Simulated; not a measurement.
# CdTe: energies, forces and stress near the listed structure

Aim: see how energy, forces, stress and gap of CdTe answer to distortions that keep the symmetry. Nothing is relaxed unless a step says so.

The COD entry's cell or inner coordinates are ideal or old and differ from later refinements, so a difference from it is no clean test against experiment.

Computed with an electronic-structure code (DFT PBE, scalar-relativistic, plane waves, PAW, unless a step's input says otherwise).

2 further runs of the same task are left out: 2 set aside as unsound or not needed.

### Step 1. The starting structure

The structure is cubic, space group F-43m (No. 216). Conventional cell: a = 6.410 Å, b = 6.410 Å, c = 6.410 Å, α = 90.00°, β = 90.00°, γ = 90.00°. Cd (site symmetry -43m) has 4 Te at 2.78 Å as nearest neighbours. Around Te (site symmetry -43m) lie 4 Cd at 2.78 Å.

Structure file:

```cif
data_structure
_symmetry_space_group_name_H-M 'P 1'
_symmetry_Int_Tables_number 1
_cell_length_a 4.5326
_cell_length_b 4.5326
_cell_length_c 4.5326
_cell_angle_alpha 60.000
_cell_angle_beta 60.000
_cell_angle_gamma 60.000
_cell_volume 65.84
loop_
_atom_site_label
_atom_site_type_symbol
_atom_site_fract_x
_atom_site_fract_y
_atom_site_fract_z
_atom_site_occupancy
Cd1 Cd 0.00000 0.00000 0.00000 1
Te1 Te 0.75000 0.75000 0.75000 1
```

The structure comes from the Crystallography Open Database.

### Step 2. A change within the space group

The change: strain xx, yy, zz, yz, xz, xy = -1.0, -1.0, -1.0, +0.0, +0.0, +0.0 %.

input.yaml reads:

```yaml
crystal:
  lattice:
    - [0.0, 3.1714757, 3.1714757]
    - [3.1714757, 0.0, 3.1714757]
    - [3.1714757, 3.1714757, 0.0]
  atoms:
    - { symbol: Cd, position: [0.0, 0.0, 0.0] }
    - { symbol: Te, position: [0.75, 0.75, 0.75] }
basis:
  ecutwfc: 420
kpoints:
  mp_grid: { grid: [8, 8, 8] }
hamiltonian:
  xc: pbe
scf:
  occupations: { method: gaussian, width: 0.02 }
output:
  forces: true
  stress: true
  eigenvalues: true
```

Launch:

```console
$ dft run input.yaml --threads 1 --pin off --max-ram 1331MiB --backend cpu --events-out ev --progress --plain --runs-dir out
```

What it wrote:

```text
Warning: RAYON_NUM_THREADS=1 ignored (pool sized by the plan → 1); use --threads N
Engine: dft, aarch64-unknown-linux-gnu
Pseudopotentials: kind: paw
Pseudopotential: Cd, paw, valence charge 20, recommended cutoff 420 eV (normal), Cd.paw
Pseudopotential: Te, paw, valence charge 16, recommended cutoff 420 eV (normal), Te.paw
Functional definition: PBE
  parameter kappa = 0.804
  parameter beta = 0.06672455060314922
  exchange = pbe_x(kappa = kappa, mu = beta*pi^2/3)
  correlation = pbe_c(beta = beta)
Crystal: 2 atoms, lattice volume = 63.799 Å³
Basis set: ecut = 420 eV, 1243 PW (Γ), exchange–correlation on 60×60×60 points (8 copies of the dense FFT grid, shifted against one another)
Bands: 22, of which v1, the nominal top of the filled ones, is band 18 counted from 1 (17 counted from 0)
Symmetry: 24 space group operations
Space group: F-43m (ITA 216), of the structure as read, at distance tolerance 4.0e-5 Å
k-points: 29 of 512 (time reversal used)
Non-local potential: Cd, projectors of the file, l = 0: 3, l = 1: 2, l = 2: 2, l = 3: 1
Non-local potential: Te, projectors of the file, l = 0: 2, l = 1: 2, l = 2: 2, l = 3: 2
PAW form: soft (Blöchl's): semilocal exchange-correlation on the pseudo side does not see the compensation charge
PAW one-centre angular grid: Cd, 590 points (default); XC on 64 Gauss nodes
PAW one-centre angular grid: Te, 590 points (default); XC on 64 Gauss nodes
Initial density: superposition of atomic densities (neutral atoms: chi_scale 0, normalization atom), corrected by the library's trained network
Initial wavefunctions: pseudopotential atomic-orbital guess
Functional: x = pbe(κ = 0.804, μ = 0.2195149727645171), c = pbe(β = 0.06672455060314922)
SCF iter   1: F=—  HF=-15235.193754 eV  |F-HF|=—  |Δ(HF+E_count)|=         —  Δρ=1.36e-3  dr2=2.73e-3  ethr=1.77e-3  ⟨swp⟩=6.2  Hψ=3056  notcnv=0
preconditioner: auto → none  [insulator: Δε(μ)=0.955 eV  Ē_g=11.695 eV  σ=0.020 eV  W_gap=1.00  n_scr=14 (ndim 8)  ℏωp=19.7 eV  f_vac=0.168  D(μ)=0.00/eV (n_scr^D=0)  ε∞_Penn≈3.8]
SCF iter   2: F=—  HF=-15235.193149 eV  |F-HF|=—  |Δ(HF+E_count)|=   6.05e-4  Δρ=5.46e-4  dr2=1.95e-4  ethr=7.57e-6  ⟨swp⟩=2.3  Hψ=1268  notcnv=0
SCF iter   3: F=—  HF=-15235.193181 eV  |F-HF|=—  |Δ(HF+E_count)|=   3.24e-5  Δρ=2.09e-4  dr2=2.87e-5  ethr=5.41e-7  ⟨swp⟩=2.3  Hψ=1115  notcnv=0
SCF iter   4: F=—  HF=-15235.193208 eV  |F-HF|=—  |Δ(HF+E_count)|=   2.73e-5  Δρ=6.93e-5  dr2=2.75e-6  ethr=7.96e-8  ⟨swp⟩=2.0  Hψ=892  notcnv=0
SCF iter   5: F=—  HF=-15235.193216 eV  |F-HF|=—  |Δ(HF+E_count)|=   7.77e-6  Δρ=1.54e-5  dr2=1.02e-7  ethr=7.65e-9  ⟨swp⟩=2.0  Hψ=899  notcnv=0
SCF iter   6: F=-15235.193217 eV  HF=-15235.193217 eV  |F-HF|=1.41e-9  |Δ(HF+E_count)|=   3.92e-7  Δρ=2.06e-6  dr2=1.52e-9  ethr=2.78e-10  ⟨swp⟩=6.5  Hψ=2673  notcnv=0
SCF 1 converged in 6 iterations: F = -15235.193217 eV  dr2 = 1.52e-9
SCF converged after 6 iterations
Free energy (F): -15235.193217 eV
Harris-Foulkes:  -15235.193217 eV  (|F-HF|=1.41e-9)
Internal energy: -15235.193217 eV  (E = F + TS)
E sigma→0 (E₀):  -15235.193217 eV
Fermi energy:    8.897925 eV
--- Per-component energies (eV) ---
  E_band       = -762.461270
  E_kinetic    = 687.198138
  E_local      = -5277.092274  (includes V_loc(G=0)·N_el)
  E_nonlocal   = -276.823963
  E_hartree    = 2675.707962
  E_xc         = -301.994608
  E_vxc        = -327.110323  (∫ρ·V_xc dr)
  E_paw        = -8745.639059  (= ΣΔE_a)
  E_vpaw       = -920.050547  (= ΣTr[D̂ρ^β])
  E_aug_tail   = -0.000207  (compensation charges beyond the density's cutoff)
  E_ewald      = -3996.549206
  E_smearing   = -0.000000  (= −TS)
  E_closure    = -0.000000  (closes the sum)
  Σ components = -15235.193217   (vs F -15235.193217, Δ=0.00e0)
--- Forces (eV/Å), atoms counted from 1 ---
  atom   1  Cd    -0.00000000     0.00000000    -0.00000000
  atom   2  Te     0.00000000     0.00000000     0.00000000
  max |Σ_I F_I| component: 1.13e-16 eV/Å
--- Stress (GPa, compression-positive) ---
        6.071650      -0.000000       0.000000
        0.000000       6.071650       0.000000
       -0.000000       0.000000       6.071650
  P = ⅓ Tr σ = 6.0717 GPa (60.717 kbar)
--- Band table (eV; the first three rows and the last of 29) ---
  k-point 0: bands = ["-93.8769", "-54.9405", "-54.9405", "-54.9405", "-27.7632", "-27.7632", "-27.7632", "-27.7526", "-27.7526", "-3.1535", "-0.1088", "-0.1088", "-0.1088", "0.2036", "0.2036", "8.4125", "8.4125", "8.4125", "9.3829", "12.9821", "12.9821", "12.9821"]
  k-point 1: bands = ["-93.8769", "-54.9405", "-54.9405", "-54.9405", "-27.7633", "-27.7632", "-27.7632", "-27.7525", "-27.7525", "-3.0861", "-0.0955", "-0.0955", "-0.0605", "0.2023", "0.2023", "7.1461", "8.2553", "8.2553", "10.2360", "13.0016", "13.2140", "13.2140"]
  k-point 2: bands = ["-93.8769", "-54.9405", "-54.9405", "-54.9405", "-27.7633", "-27.7631", "-27.7631", "-27.7525", "-27.7525", "-2.9220", "-0.0658", "-0.0658", "0.1086", "0.2027", "0.2027", "5.5158", "7.9261", "7.9261", "10.5119", "13.5735", "13.5735", "13.9022"]
  k-point 28: bands = ["-93.8769", "-54.9406", "-54.9405", "-54.9405", "-27.7633", "-27.7632", "-27.7624", "-27.7525", "-27.7521", "-2.5555", "0.0408", "0.0422", "0.1685", "0.2007", "0.8762", "3.9135", "5.8278", "5.9341", "12.8924", "13.0775", "14.0564", "14.6930"]
```

It took 6.5 s on 1 thread of an Arm CPU, shared host; peak memory 0.34 GiB.

### Step 3. Changed: xc_grid 4

Edit input.yaml of step 2 so:

```diff
@@ -10,2 +10,3 @@
   ecutwfc: 420
+  xc_grid: 4
 kpoints:
@@ -18,3 +19,3 @@
   forces: true
+  eigenvalues: true
   stress: true
-  eigenvalues: true
```

Launch:

```console
$ dft run input.yaml --threads 1 --pin off --max-ram 1331MiB --backend cpu --events-out ev --progress --plain --runs-dir out
```

What it wrote:

```text
Warning: RAYON_NUM_THREADS=1 ignored (pool sized by the plan → 1); use --threads N
[... 9 set-up lines as earlier in the session ...]
Crystal: 2 atoms, lattice volume = 63.799 Å³
Basis set: ecut = 420 eV, 1243 PW (Γ), exchange–correlation on 120×120×120 points (64 copies of the dense FFT grid, shifted against one another)
Bands: 22, of which v1, the nominal top of the filled ones, is band 18 counted from 1 (17 counted from 0)
[... 2 set-up lines as earlier in the session ...]
k-points: 29 of 512 (time reversal used)
[... 8 set-up lines as earlier in the session ...]
SCF iter   1: F=—  HF=-15235.193754 eV  |F-HF|=—  |Δ(HF+E_count)|=         —  Δρ=1.36e-3  dr2=2.73e-3  ethr=1.77e-3  ⟨swp⟩=6.2  Hψ=3056  notcnv=0
preconditioner: auto → none  [insulator: Δε(μ)=0.955 eV  Ē_g=11.695 eV  σ=0.020 eV  W_gap=1.00  n_scr=14 (ndim 8)  ℏωp=19.7 eV  f_vac=0.168  D(μ)=0.00/eV (n_scr^D=0)  ε∞_Penn≈3.8]
SCF iter   2: F=—  HF=-15235.193153 eV  |F-HF|=—  |Δ(HF+E_count)|=   6.00e-4  Δρ=5.46e-4  dr2=1.95e-4  ethr=7.57e-6  ⟨swp⟩=2.3  Hψ=1268  notcnv=0
SCF iter   3: F=—  HF=-15235.193186 eV  |F-HF|=—  |Δ(HF+E_count)|=   3.33e-5  Δρ=2.09e-4  dr2=2.87e-5  ethr=5.41e-7  ⟨swp⟩=2.3  Hψ=1115  notcnv=0
SCF iter   4: F=—  HF=-15235.193209 eV  |F-HF|=—  |Δ(HF+E_count)|=   2.24e-5  Δρ=6.93e-5  dr2=2.76e-6  ethr=7.96e-8  ⟨swp⟩=2.0  Hψ=892  notcnv=0
SCF iter   5: F=—  HF=-15235.193217 eV  |F-HF|=—  |Δ(HF+E_count)|=   7.77e-6  Δρ=1.54e-5  dr2=1.02e-7  ethr=7.65e-9  ⟨swp⟩=2.0  Hψ=899  notcnv=0
SCF iter   6: F=-15235.193217 eV  HF=-15235.193217 eV  |F-HF|=1.40e-9  |Δ(HF+E_count)|=   3.92e-7  Δρ=2.06e-6  dr2=1.53e-9  ethr=2.78e-10  ⟨swp⟩=6.5  Hψ=2673  notcnv=0
SCF 1 converged in 6 iterations: F = -15235.193217 eV  dr2 = 1.53e-9
SCF converged after 6 iterations
Free energy (F): -15235.193217 eV
Harris-Foulkes:  -15235.193217 eV  (|F-HF|=1.40e-9)
Internal energy: -15235.193217 eV  (E = F + TS)
E sigma→0 (E₀):  -15235.193217 eV
Fermi energy:    8.897925 eV
--- Per-component energies (eV) ---
  E_band       = -762.461262
  E_kinetic    = 687.198137
  E_local      = -5277.092262  (includes V_loc(G=0)·N_el)
  E_nonlocal   = -276.823966
  E_hartree    = 2675.707952
  E_xc         = -301.994608
  E_vxc        = -327.110322  (∫ρ·V_xc dr)
  E_paw        = -8745.639057  (= ΣΔE_a)
  E_vpaw       = -920.050545  (= ΣTr[D̂ρ^β])
  E_aug_tail   = -0.000207  (compensation charges beyond the density's cutoff)
  E_ewald      = -3996.549206
  E_smearing   = -0.000000  (= −TS)
  E_closure    = -0.000000  (closes the sum)
  Σ components = -15235.193217   (vs F -15235.193217, Δ=0.00e0)
--- Forces (eV/Å), atoms counted from 1 ---
  atom   1  Cd    -0.00000000    -0.00000000     0.00000000
  atom   2  Te     0.00000000    -0.00000000     0.00000000
  max |Σ_I F_I| component: 1.32e-16 eV/Å
--- Stress (GPa, compression-positive) ---
        6.071650       0.000000      -0.000000
        0.000000       6.071650       0.000000
       -0.000000       0.000000       6.071650
  P = ⅓ Tr σ = 6.0717 GPa (60.717 kbar)
--- Band table (eV; the first three rows and the last of 29) ---
  k-point 0: bands = ["-93.8769", "-54.9405", "-54.9405", "-54.9405", "-27.7632", "-27.7632", "-27.7632", "-27.7526", "-27.7526", "-3.1535", "-0.1088", "-0.1088", "-0.1088", "0.2036", "0.2036", "8.4125", "8.4125", "8.4125", "9.3829", "12.9821", "12.9821", "12.9821"]
  k-point 1: bands = ["-93.8769", "-54.9405", "-54.9405", "-54.9405", "-27.7633", "-27.7632", "-27.7632", "-27.7525", "-27.7525", "-3.0861", "-0.0955", "-0.0955", "-0.0605", "0.2023", "0.2023", "7.1461", "8.2553", "8.2553", "10.2360", "13.0016", "13.2140", "13.2140"]
  k-point 2: bands = ["-93.8769", "-54.9405", "-54.9405", "-54.9405", "-27.7633", "-27.7631", "-27.7631", "-27.7525", "-27.7525", "-2.9220", "-0.0658", "-0.0658", "0.1086", "0.2027", "0.2027", "5.5158", "7.9261", "7.9261", "10.5119", "13.5735", "13.5735", "13.9022"]
  k-point 28: bands = ["-93.8769", "-54.9406", "-54.9405", "-54.9405", "-27.7633", "-27.7632", "-27.7624", "-27.7525", "-27.7521", "-2.5555", "0.0408", "0.0422", "0.1685", "0.2008", "0.8762", "3.9135", "5.8278", "5.9341", "12.8924", "13.0775", "14.0564", "14.6930"]
```

Wall time 7 s (1 thread of an Arm CPU, shared host); peak memory 0.4 GiB.

```tsv
run	ending	energy change	pressure (GPa)	gap (eV)	force (eV/Å)	cycles	time
step 2	converged	0	6.1	0.97	0.00	6	6.5 s
variant	converged	0.0 meV/atom	6.1	0.97	0.00	6	7 s
```

Changing the numerical grids leaves the energy as it was (0.0 meV/atom).

(Part 1 of 2 ends here.)
